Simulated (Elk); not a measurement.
**LaP: spectra and momentum densities in Elk**

What do optics, loss spectra, masses and momentum densities look like from an all-electron calculation? Runs: reference run (Elk).

Computed with Elk 11.2.3 (patched build) (DFT PBEsol, all-electron APW+lo, scalar-relativistic unless said, unless a step's input says otherwise).

### Step 1. The starting structure

Symmetry: Fm-3m, No. 225, cubic system. The conventional cell has a = 6.025 Å, b = 6.025 Å, c = 6.025 Å, α = 90.00°, β = 90.00°, γ = 90.00°. Around La (site symmetry m-3m) lie 6 P at 3.01 Å. P (site symmetry m-3m) is surrounded by 6 La at 3.01 Å.

As a file:

```
CELL_PARAMETERS angstrom
0.00000 3.01250 3.01250
3.01250 0.00000 3.01250
3.01250 3.01250 0.00000
ATOMIC_POSITIONS crystal
La 0.00000 0.00000 0.00000
P 0.50000 0.50000 0.50000
```

Cartesian axes are those of the input's lattice vectors. The structure goes back to a database entry.

### Step 2. Reference run, ground state, Elk

Input file elk.in:

```
tasks
  0

xctype
  22

rgkmax
  7.5

gmaxvr
  14.0

lmaxapw
  9

lmaxo
  7

lmaxi
  2

nrmtscf
  1.5

lradstp
  4

nempty
  5

epspot
  1e-06

epsengy
  0.0001

maxscl
  150

swidth
  0.001

sppath
  './'

avec
  0.00000000000 5.69279995044 5.69279995044
  5.69279995044 0.00000000000 5.69279995044
  5.69279995044 5.69279995044 0.00000000000

atoms
  2
  'La.in'
  1
  0.000000000000 0.000000000000 0.000000000000   0.000 0.000 0.000
  'P.in'
  1
  0.500000000000 0.500000000000 0.500000000000   0.000 0.000 0.000

ngridk
  8 8 8
```

The species files are Elk's own, with muffin-tin radii of La 2.8, P 2.2 bohr and local orbitals added for La f, P d.

Run with:

```sh
$ OMP_NUM_THREADS=1 elk
```

The terminal shows:

```text
┌─────────────────────────────────┐
│ Elk code version 11.2.3 started │
└─────────────────────────────────┘

Info(readinput): the functional depends on the density's gradient
 twice the muffin-tin radial points are taken where nrmtscf is not given

┌──────────────────┐
│ Current task : 0 │
└──────────────────┘

Warning(gndstate): core states of species 1 leak from the muffin-tin :   0.2230687011E-03

Warning(gndstate): core states of species 2 leak from the muffin-tin :   0.3141397142E-03

┌──────────────────┐
│ Elk code stopped │
└──────────────────┘
```

INFO.OUT:

```text
┌─────────────────────────┐
│ Elk code version 11.2.3 │
└─────────────────────────┘

All units are atomic (Hartree, Bohr, etc.)

┌─────────────────────────────────────────────────┐
│ Ground-state run starting from atomic densities │
└─────────────────────────────────────────────────┘

Lattice vectors :
   0.000000000       5.692799950       5.692799950
   5.692799950       0.000000000       5.692799950
   5.692799950       5.692799950       0.000000000

Reciprocal lattice vectors :
 -0.5518536890      0.5518536890      0.5518536890
  0.5518536890     -0.5518536890      0.5518536890
  0.5518536890      0.5518536890     -0.5518536890

Unit cell volume      :    368.9841945
Brillouin zone volume :   0.6722515954

Muffin-tin inner radius fraction :   0.1000000000E-01

Nuclei treated as point charges

Species : 1 (La)
 parameters loaded from : La.in
 name : lanthanum
 nuclear charge    :   -57.00000000
 electronic charge :    57.00000000
 atomic mass :    253209.2366
 muffin-tin radius :    2.800000000
 number of radial points in muffin-tin :   1049
 inner part over the whole radius :   0.9859371872E-02
 number on inner part of muffin-tin    :    757
 approximate nuclear radius :   0.9226798129E-04
 number of mesh points to nuclear radius :    397
 atomic positions (lattice), magnetic fields (Cartesian) :
  1 :   0.00000000  0.00000000  0.00000000    0.00000000  0.00000000  0.00000000

Species : 2 (P)
 parameters loaded from : P.in
 name : phosphorus
 nuclear charge    :   -15.00000000
 electronic charge :    15.00000000
 atomic mass :    56461.71230
 muffin-tin radius :    2.200000000
 number of radial points in muffin-tin :    597
 inner part over the whole radius :   0.9779428352E-02
 number on inner part of muffin-tin    :    421
 approximate nuclear radius :   0.6081821256E-04
 number of mesh points to nuclear radius :    198
 atomic positions (lattice), magnetic fields (Cartesian) :
  1 :   0.50000000  0.50000000  0.50000000    0.00000000  0.00000000  0.00000000

Total number of atoms per unit cell :    2
Total muffin-tin volume :    136.5545607
 ratio of muffin-tin to unit cell volume :   0.3700824119

Spin treatment :
 spin-unpolarised

Number of Bravais lattice symmetries :   48
Number of crystal symmetries         :   48
Crystal has inversion symmetry
Real symmetric eigensolver will be used

k-point grid :      8     8     8
k-point offset :    0.000000000       0.000000000       0.000000000
k-point set is reduced with full crystal symmetry group
Total number of k-points :       29

Muffin-tin radius times maximum |G+k| :    7.500000000
 using average radius
Maximum |G+k| for APW functions       :    3.000000000
Maximum (1/2)|G+k|²                   :    4.500000000
Maximum |G| for potential and density :    14.00000000
Constant for pseudocharge density :   10
 order of it for each species :   17  17
 order of it for pair densities of each species (exact exchange by exxq0 0: 18) :   14   8
Radial integration step length :    4

G-vector grid sizes :     36    36    36
Number of G-vectors :    16961

Maximum angular momentum used for
 APW functions            :    9
 outer part of muffin-tin :    7
 inner part of muffin-tin :    2

Total nuclear charge    :   -72.00000000
Total core charge       :    56.00000000
Total valence charge    :    16.00000000
Total excess charge     :    0.000000000
Total electronic charge :    72.00000000

Effective Wigner radius, rₛ :    1.069536358

Number of empty states         :     10
Total number of valence states :     19
Total number of core states    :     56

Third-order local-orbitals added for an l without core states : T
Total number of local-orbitals :     42

Exchange-correlation functional :     22     0     0
 PBEsol, Phys. Rev. Lett. 100, 136406 (2008)
 gradient requirement :    1
 generalised gradient approximation (GGA)

Smearing type :    3
 Fermi-Dirac
Smearing width :   0.1000000000E-02
Effective electronic temperature (K) :    315.7750248

Mixing type :    3
 Broyden mixing, J. Phys. A: Math. Gen. 17, L317 (1984)

Kohn-Sham potential initialised from atomic data

┌──────────────────────────────┐
│ Self-consistent loop started │
└──────────────────────────────┘

┌─────────────────┐
│ Loop number : 1 │
└─────────────────┘

Energies :
 Fermi                       :     0.10910925872068
 sum of occupied eigenvalues :     -5438.6983528389
 electron kinetic            :      9431.7447950525
 core electron kinetic       :      9369.0273701086
 Coulomb                     :     -18044.888479285
 Coulomb potential           :     -14570.019899915
 nuclear-nuclear             :     -781.30507983054
 electron-nuclear            :     -19969.206211004
 Hartree                     :      2705.6228115498
 Madelung                    :     -10759.878529327
 xc potential                :     -300.42324797604
 exchange                    :     -219.29047071818
 correlation                 :     -4.2120947602334
 electron entropic           :    -0.43174925989559E-06
 total energy                :     -8836.6462501423

Density of states at Fermi energy :   0.6159175196E-01
 (states/Hartree/unit cell)

Estimated indirect band gap :   0.1188392242E-01
 from k-point 1 to k-point 21
Estimated direct band gap   :   0.1881634935E-01
 at k-point 21

Charges :
 core                        :    56.00000000
 valence                     :    16.00000000
 interstitial                :    4.013417223
 muffin-tins (core leakage)
  species : 1 (La)
   atom 1                    :    54.37118285     (  0.2267397960E-03)
  species : 2 (P)
   atom 1                    :    13.61539993     (  0.3160638172E-03)
 total in muffin-tins        :    67.98658278
 total calculated charge     :    71.99904208
 total charge                :    72.00000000
 error                       :   0.9579174295E-03

[... loops left out ...]

┌──────────────────┐
│ Loop number : 15 │
└──────────────────┘

Energies :
 Fermi                       :     0.24555676842879
 sum of occupied eigenvalues :     -5429.6471984142
 electron kinetic            :      9432.1825331906
 core electron kinetic       :      9368.6859975136
 Coulomb                     :     -18044.746589737
 Coulomb potential           :     -14568.094536945
 nuclear-nuclear             :     -781.30507983054
 electron-nuclear            :     -19970.864614433
 Hartree                     :      2707.4231045267
 Madelung                    :     -10760.699321265
 xc potential                :     -293.73519466019
 exchange                    :     -219.25374171145
 correlation                 :     -4.2163592352329
 electron entropic           :    -0.26255648490708E-04
 total energy                :     -8836.0341837489

Density of states at Fermi energy :    6.745021180
 (states/Hartree/unit cell)

Estimated indirect band gap :   0.4568769289E-02
 from k-point 6 to k-point 18
Estimated direct band gap   :   0.7449863049E-02
 at k-point 18

Charges :
 core                        :    56.00000000
 valence                     :    16.00000000
 interstitial                :    4.114995753
 muffin-tins (core leakage)
  species : 1 (La)
   atom 1                    :    54.54681447     (  0.2230687011E-03)
  species : 2 (P)
   atom 1                    :    13.33818978     (  0.3141397142E-03)
 total in muffin-tins        :    67.88500425
 total calculated charge     :    71.99910557
 total charge                :    72.00000000
 error                       :   0.8944279630E-03

┌──────────────────────────────┐
│ Self-consistent loop stopped │
└──────────────────────────────┘

Warning : core states of species 1 leak from the muffin-tin :   0.2230687011E-03

Warning : core states of species 2 leak from the muffin-tin :   0.3141397142E-03

Wrote STATE.OUT
```


No gap on this mesh.

### Step 3. Reference run, fine mesh, Elk

Edit elk.in of step 2 so:

```diff
@@ -1,3 +1,4 @@
 tasks
-  0
+  1
+  120
 
@@ -28,3 +29,3 @@
 nempty
-  5
+  19
 
@@ -37,3 +38,3 @@
 maxscl
-  150
+  1
 
@@ -41,2 +42,8 @@
   0.001
+
+lorbcnd
+  .true.
+
+nxlo
+  3
 
@@ -60,2 +67,2 @@
 ngridk
-  8 8 8
+  16 16 16
```

Run with:

```sh
$ OMP_NUM_THREADS=1 elk
```

The terminal shows:

```text
┌─────────────────────────────────┐
│ Elk code version 11.2.3 started │
└─────────────────────────────────┘

Info(readinput): the functional depends on the density's gradient
 twice the muffin-tin radial points are taken where nrmtscf is not given

┌──────────────────┐
│ Current task : 1 │
└──────────────────┘

Warning(gndstate): core states of species 1 leak from the muffin-tin :   0.2230686995E-03

Warning(gndstate): core states of species 2 leak from the muffin-tin :   0.3141396956E-03

┌────────────────────┐
│ Current task : 120 │
└────────────────────┘

Info(writepmat):
 momentum matrix elements written to file PMAT.OUT

┌──────────────────┐
│ Elk code stopped │
└──────────────────┘
```

INFO.OUT:

```text
┌─────────────────────────┐
│ Elk code version 11.2.3 │
└─────────────────────────┘

All units are atomic (Hartree, Bohr, etc.)

┌──────────────────────────────────────────┐
│ Ground-state run resuming from STATE.OUT │
└──────────────────────────────────────────┘

Lattice vectors :
   0.000000000       5.692799950       5.692799950
   5.692799950       0.000000000       5.692799950
   5.692799950       5.692799950       0.000000000

Reciprocal lattice vectors :
 -0.5518536890      0.5518536890      0.5518536890
  0.5518536890     -0.5518536890      0.5518536890
  0.5518536890      0.5518536890     -0.5518536890

Unit cell volume      :    368.9841945
Brillouin zone volume :   0.6722515954

Muffin-tin inner radius fraction :   0.1000000000E-01

Nuclei treated as point charges

Species : 1 (La)
 parameters loaded from : La.in
 name : lanthanum
 nuclear charge    :   -57.00000000
 electronic charge :    57.00000000
 atomic mass :    253209.2366
 muffin-tin radius :    2.800000000
 number of radial points in muffin-tin :   1049
 inner part over the whole radius :   0.9859371872E-02
 number on inner part of muffin-tin    :    757
 approximate nuclear radius :   0.9226798129E-04
 number of mesh points to nuclear radius :    397
 atomic positions (lattice), magnetic fields (Cartesian) :
  1 :   0.00000000  0.00000000  0.00000000    0.00000000  0.00000000  0.00000000

Species : 2 (P)
 parameters loaded from : P.in
 name : phosphorus
 nuclear charge    :   -15.00000000
 electronic charge :    15.00000000
 atomic mass :    56461.71230
 muffin-tin radius :    2.200000000
 number of radial points in muffin-tin :    597
 inner part over the whole radius :   0.9779428352E-02
 number on inner part of muffin-tin    :    421
 approximate nuclear radius :   0.6081821256E-04
 number of mesh points to nuclear radius :    198
 atomic positions (lattice), magnetic fields (Cartesian) :
  1 :   0.50000000  0.50000000  0.50000000    0.00000000  0.00000000  0.00000000

Total number of atoms per unit cell :    2
Total muffin-tin volume :    136.5545607
 ratio of muffin-tin to unit cell volume :   0.3700824119

Spin treatment :
 spin-unpolarised

Number of Bravais lattice symmetries :   48
Number of crystal symmetries         :   48
Crystal has inversion symmetry
Real symmetric eigensolver will be used

k-point grid :     16    16    16
k-point offset :    0.000000000       0.000000000       0.000000000
k-point set is reduced with full crystal symmetry group
Total number of k-points :      145

Muffin-tin radius times maximum |G+k| :    7.500000000
 using average radius
Maximum |G+k| for APW functions       :    3.000000000
Maximum (1/2)|G+k|²                   :    4.500000000
Maximum |G| for potential and density :    14.00000000
Constant for pseudocharge density :   10
 order of it for each species :   17  17
 order of it for pair densities of each species (exact exchange by exxq0 0: 18) :   14   8
Radial integration step length :    4

G-vector grid sizes :     36    36    36
Number of G-vectors :    16961

Maximum angular momentum used for
 APW functions            :    9
 outer part of muffin-tin :    7
 inner part of muffin-tin :    2

Total nuclear charge    :   -72.00000000
Total core charge       :    56.00000000
Total valence charge    :    16.00000000
Total excess charge     :    0.000000000
Total electronic charge :    72.00000000

Effective Wigner radius, rₛ :    1.069536358

Number of empty states         :     38
Total number of valence states :     47
Total number of core states    :     56

Conduction state local-orbitals added automatically
Third-order local-orbitals added for an l without core states : F
Total number of local-orbitals :    218

Exchange-correlation functional :     22     0     0
 PBEsol, Phys. Rev. Lett. 100, 136406 (2008)
 gradient requirement :    1
 generalised gradient approximation (GGA)

Smearing type :    3
 Fermi-Dirac
Smearing width :   0.1000000000E-02
Effective electronic temperature (K) :    315.7750248

Mixing type :    3
 Broyden mixing, J. Phys. A: Math. Gen. 17, L317 (1984)

Potential read in from STATE.OUT

┌──────────────────────────────┐
│ Self-consistent loop started │
└──────────────────────────────┘

┌─────────────────┐
│ Loop number : 1 │
└─────────────────┘

Reached self-consistent loops maximum

Energies :
 Fermi                       :     0.24738506406470
 sum of occupied eigenvalues :     -5429.6474085809
 electron kinetic            :      9432.1690434986
 core electron kinetic       :      9368.6860892341
 Coulomb                     :     -18044.734012160
 Coulomb potential           :     -14568.092579421
 nuclear-nuclear             :     -781.30507983054
 electron-nuclear            :     -19970.838304756
 Hartree                     :      2707.4093724268
 Madelung                    :     -10760.687722449
 xc potential                :     -293.72387265857
 exchange                    :     -219.25293042801
 correlation                 :     -4.2163833590695
 electron entropic           :    -0.12171395154285E-04
 total energy                :     -8836.0342946198

Density of states at Fermi energy :    3.647913066
 (states/Hartree/unit cell)

Estimated indirect band gap :   0.3027945699E-03
 from k-point 65 to k-point 10
Estimated direct band gap   :   0.1289968020E-01
 at k-point 10

Charges :
 core                        :    56.00000000
 valence                     :    16.00000000
 interstitial                :    4.115852676
 muffin-tins (core leakage)
  species : 1 (La)
   atom 1                    :    54.54744105     (  0.2230686995E-03)
  species : 2 (P)
   atom 1                    :    13.33670627     (  0.3141396956E-03)
 total in muffin-tins        :    67.88414732
 total calculated charge     :    71.99911343
 total charge                :    72.00000000
 error                       :   0.8865732622E-03

┌──────────────────────────────┐
│ Self-consistent loop stopped │
└──────────────────────────────┘

Warning : core states of species 1 leak from the muffin-tin :   0.2230686995E-03

Warning : core states of species 2 leak from the muffin-tin :   0.3141396956E-03
```

Run time: 17 s. Hardware: 1 thread of Arm Neoverse V2, shared host; peak memory 0.14 GiB.

No gap on this mesh.

### Step 4. Reference run, optics, Elk

Edit elk.in of step 3 so:

```diff
@@ -1,4 +1,3 @@
 tasks
-  1
-  120
+  121
 
@@ -38,6 +37,6 @@
 maxscl
-  1
+  150
 
 swidth
-  0.001
+  0.007
 
@@ -48,2 +47,5 @@
   3
+
+intraband
+  .true.
 
@@ -68 +70,10 @@
   16 16 16
+
+wplot
+  125 100 0
+  0.007350 0.926083
+
+optcomp
+  1 1
+  2 2
+  3 3
```

Run with:

```sh
$ OMP_NUM_THREADS=1 elk
```

Standard output:

```text
┌─────────────────────────────────┐
│ Elk code version 11.2.3 started │
└─────────────────────────────────┘

Info(readinput): the functional depends on the density's gradient
 twice the muffin-tin radial points are taken where nrmtscf is not given

┌────────────────────┐
│ Current task : 121 │
└────────────────────┘

Info(dielectric):
 dielectric tensor written to EPSILON_ij.OUT
 optical conductivity written to SIGMA_ij.OUT
 plasma frequency written to PLASMA_ij.OUT
 for components
  i = 1, j = 1
  i = 2, j = 2
  i = 3, j = 3

┌──────────────────┐
│ Elk code stopped │
└──────────────────┘
```

It took 25 s on 1 thread of Arm Neoverse V2, shared host; peak memory 0.05 GiB.

Dielectric function (independent particles; smoothed further over energy, so single values depart from the program's file; independent particles, no excitons); n, R and the loss function are for light polarised along x:

| E (eV) | Re εxx | Im εxx | n | R | loss |
| --- | --- | --- | --- | --- | --- |
| 1.0 | 7.72 | 12.16 | 3.33 | 0.397 | 0.059 |
| 2.0 | 6.75 | 8.59 | 2.97 | 0.335 | 0.072 |
| 3.0 | 6.65 | 8.97 | 2.98 | 0.342 | 0.072 |
| 4.0 | 3.23 | 9.66 | 2.59 | 0.367 | 0.093 |
| 5.0 | 1.90 | 7.99 | 2.25 | 0.344 | 0.119 |
| 6.0 | 0.07 | 8.56 | 2.08 | 0.394 | 0.117 |
| 7.0 | -2.72 | 6.02 | 1.39 | 0.463 | 0.138 |
| 8.0 | -2.95 | 3.13 | 0.82 | 0.526 | 0.169 |
| 9.0 | -1.53 | 1.54 | 0.57 | 0.474 | 0.326 |
| 10.0 | -0.49 | 1.28 | 0.66 | 0.283 | 0.681 |
| 11.0 | -0.30 | 1.63 | 0.82 | 0.234 | 0.594 |
| 12.0 | -0.14 | 1.28 | 0.76 | 0.202 | 0.773 |
| 13.0 | -0.26 | 1.00 | 0.62 | 0.241 | 0.935 |
| 14.0 | -0.02 | 0.61 | 0.55 | 0.193 | 1.635 |
| 15.0 | 0.49 | 0.37 | 0.75 | 0.041 | 0.971 |
| 16.0 | 1.00 | 0.59 | 1.04 | 0.020 | 0.441 |
| 17.0 | 1.10 | 0.98 | 1.13 | 0.043 | 0.452 |
| 18.0 | 0.96 | 1.24 | 1.12 | 0.066 | 0.505 |
| 19.0 | 1.11 | 1.27 | 1.18 | 0.064 | 0.448 |
| 20.0 | 0.80 | 2.05 | 1.23 | 0.133 | 0.423 |
| 21.0 | -0.46 | 2.01 | 0.90 | 0.262 | 0.473 |
| 22.0 | -0.64 | 0.84 | 0.45 | 0.387 | 0.751 |
| 23.0 | -0.18 | 0.42 | 0.37 | 0.326 | 2.003 |
| 24.0 | 0.05 | 0.40 | 0.47 | 0.193 | 2.467 |
| 25.0 | 0.17 | 0.37 | 0.54 | 0.135 | 2.246 |

### Step 5. Reference run, nesting, Elk

Edit elk.in of step 4 so:

```diff
@@ -1,3 +1,4 @@
 tasks
-  121
+  105
+  10
 
@@ -48,5 +49,2 @@
 
-intraband
-  .true.
-
 sppath
@@ -72,8 +70,3 @@
 wplot
-  125 100 0
-  0.007350 0.926083
-
-optcomp
-  1 1
-  2 2
-  3 3
+  120 100 1
+  -0.3 0.3
```

Run with:

```sh
$ OMP_NUM_THREADS=1 elk
```

The terminal shows:

```text
┌─────────────────────────────────┐
│ Elk code version 11.2.3 started │
└─────────────────────────────────┘

Info(readinput): the functional depends on the density's gradient
 twice the muffin-tin radial points are taken where nrmtscf is not given

┌────────────────────┐
│ Current task : 105 │
└────────────────────┘

Info(nesting):
 Nesting function N(q) written to NEST3D.OUT for plotting

 Total integrated nesting per unit volume written to NESTING.OUT

┌───────────────────┐
│ Current task : 10 │
└───────────────────┘

Info(writedos):
 Total density of states written to TDOS.OUT

 Partial density of states written to PDOS_Sss_Aaaaa.OUT
 for all species and atoms

 Spin-quantisation axis :    0.000000000       0.000000000       1.000000000

 Eigenvalues of a random matrix symmetrised with the site
 symmetries in the Yₗₘ basis written to ELMIREP.OUT for all
 species and atoms. Degenerate eigenvalues correspond to
 irreducible representations of each site symmetry group

 Interstitial density of states written to IDOS.OUT

 Fermi energy is at zero in plots

 DOS units are states/Hartree/unit cell

┌──────────────────┐
│ Elk code stopped │
└──────────────────┘
```

Run time: 29 s. Hardware: 1 thread of Arm Neoverse V2, shared host; peak memory 0.15 GiB.

Nesting function over its mean along lines of the zone:

| line | values |
| --- | --- |
| Γ–X | 5.48 4.47 3.04 2.38 2.20 2.30 2.65 3.26 3.61 |
| K–Γ | 1.28 0.69 0.52 0.70 1.51 3.64 5.48 |
| Γ–L | 5.48 4.64 2.98 1.57 0.75 0.35 0.18 0.11 0.09 |
| L–W | 0.09 0.14 0.37 0.95 1.36 |
| W–X | 1.36 1.55 2.13 3.05 3.61 |

(Part 1 of 2 ends here.)
